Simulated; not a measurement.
## Molecular dynamics of LiCaTa₂O₆F

The input (input.yaml):

```yaml
crystal:
  lattice:
    - [-3.750065, 3.803402, 5.325397]
    - [3.750065, -3.803402, 5.325397]
    - [3.750065, 3.803402, -5.325397]
  atoms:
    - { symbol: Li, position: [0.0, 0.5, 0.0] }
    - { symbol: Li, position: [0.0, 0.0, 0.5] }
    - { symbol: Ca, position: [0.0, 0.5, 0.5] }
    - { symbol: Ca, position: [0.5, 0.5, 0.0] }
    - { symbol: Ta, position: [0.0, 0.0, 0.0] }
    - { symbol: Ta, position: [0.5, 0.5, 0.5] }
    - { symbol: Ta, position: [0.5, 0.0, 0.0] }
    - { symbol: Ta, position: [0.5, 0.0, 0.5] }
    - { symbol: O, position: [0.817994, 0.073839, 0.139124] }
    - { symbol: O, position: [0.814944, 0.064944, 0.75] }
    - { symbol: O, position: [0.817994, 0.67887, 0.744155] }
    - { symbol: O, position: [0.434715, 0.073839, 0.755845] }
    - { symbol: O, position: [0.565285, 0.32113, 0.639124] }
    - { symbol: O, position: [0.573837, 0.323837, 0.25] }
    - { symbol: O, position: [0.434715, 0.67887, 0.360876] }
    - { symbol: O, position: [0.426163, 0.676163, 0.75] }
    - { symbol: O, position: [0.565285, 0.926161, 0.244155] }
    - { symbol: O, position: [0.182006, 0.32113, 0.255845] }
    - { symbol: O, position: [0.182006, 0.926161, 0.860876] }
    - { symbol: O, position: [0.185056, 0.935056, 0.25] }
    - { symbol: F, position: [0.119607, 0.369607, 0.75] }
    - { symbol: F, position: [0.880393, 0.630393, 0.25] }
basis:
  ecutwfc: 420.0
kpoints:
  mp_grid: { grid: [2, 2, 2] }
hamiltonian:
  xc: pbe
scf:
  occupations: { method: fermi_dirac, width: 0.05 }
  lower_state_search: "off"
md:
  timestep: 1
  n_steps: 140
  ensemble: nvt_langevin
  temperature: 500.0
  initial_velocities: maxwell_boltzmann
  seed: 612650
  friction: 0.01
```

Run as:

```bash
$ dft run input.yaml --threads 2 --pin off --max-ram 5120MiB --backend cpu --events-out ev --progress --plain --runs-dir out
```

It starts from an unrelaxed structure (largest force component 0.62 eV/Å).

Output, in part (step lines):

```
md step     0: t =     0.00 fs  T =   477.3 K  F+E_penalty+E_count = -52227.64231287 eV  E_kin = 1.357230 eV  (9 SCF iters)
md step     1: t =     1.00 fs  T =   487.6 K  F+E_penalty+E_count = -52227.62400380 eV  E_kin = 1.386519 eV  (9 SCF iters)
md step     2: t =     2.00 fs  T =   479.2 K  F+E_penalty+E_count = -52227.59640658 eV  E_kin = 1.362571 eV  (9 SCF iters)
md step     3: t =     3.00 fs  T =   436.9 K  F+E_penalty+E_count = -52227.56015067 eV  E_kin = 1.242384 eV  (8 SCF iters)
md step     4: t =     4.00 fs  T =   412.4 K  F+E_penalty+E_count = -52227.51672993 eV  E_kin = 1.172838 eV  (8 SCF iters)
md step     5: t =     5.00 fs  T =   408.9 K  F+E_penalty+E_count = -52227.46915657 eV  E_kin = 1.162877 eV  (5 SCF iters)
md step     6: t =     6.00 fs  T =   359.5 K  F+E_penalty+E_count = -52227.42179036 eV  E_kin = 1.022187 eV  (5 SCF iters)
md step     7: t =     7.00 fs  T =   351.5 K  F+E_penalty+E_count = -52227.37756555 eV  E_kin = 0.999509 eV  (5 SCF iters)
[... lines left out ...]
md step   140: t =   140.00 fs  T =   547.7 K  F+E_penalty+E_count = -52227.19582347 eV  E_kin = 1.557417 eV  (9 SCF iters)
```

The steps, from the saved trajectory:

```csv
time (fs),T (K),potential energy less start (eV)
0.0,477,0.000
4.0,412,0.126
8.0,365,0.306
12.0,292,0.419
16.0,290,0.466
20.0,248,0.475
24.0,249,0.514
28.0,256,0.525
32.0,296,0.490
36.0,335,0.422
40.0,382,0.347
44.0,431,0.287
48.0,481,0.242
52.0,563,0.198
56.0,542,0.191
60.0,478,0.221
64.0,426,0.304
68.0,420,0.383
72.0,452,0.428
76.0,510,0.401
80.0,545,0.406
84.0,487,0.527
88.0,378,0.720
92.0,321,0.839
96.0,322,0.843
100.0,356,0.775
104.0,426,0.696
108.0,462,0.630
112.0,492,0.573
116.0,484,0.516
120.0,461,0.516
124.0,463,0.587
128.0,395,0.658
132.0,407,0.636
136.0,484,0.536
140.0,548,0.446
```

All steps were run. The mean temperature of the second half is 11 % below the set value. A run of 0.14 ps of so small a system gives no equilibrium averages. Limits of this set-up: coarse k mesh.

Mean squared displacements from the first frame to the last, about the centre of mass: Li 0.48 Å², Ca 0.08 Å², Ta 0.02 Å², O 0.07 Å², F 0.10 Å².

Last frame:

```xyz
22
Lattice="-3.7501 3.8034 5.3254 3.7501 -3.8034 5.3254 3.7501 3.8034 -5.3254" Properties=species:S:1:pos:R:3
Li 2.057 -2.219 3.146
Li 1.543 1.287 -2.760
Ca 3.826 0.042 0.118
Ca 0.290 0.047 5.023
Ta 0.104 -0.142 -0.031
Ta 1.847 1.974 2.652
Ta -1.875 2.009 2.526
Ta 0.032 3.658 -0.206
O -2.285 3.449 3.793
O 0.188 5.707 0.534
O 2.218 3.525 3.869
O 1.157 4.600 -1.549
O 1.294 3.280 1.178
O -0.027 1.882 3.366
O 2.116 0.435 3.713
O 3.691 2.155 1.857
O 2.252 -0.343 6.385
O 1.540 0.615 1.020
O 6.230 0.619 1.222
O 3.787 -1.845 4.224
F 3.831 1.764 -1.181
F 0.253 1.771 6.455
```

Time of the run: 13 min on 2 threads of Arm Neoverse V1, with other jobs on the host, peak memory 0.97 GiB.
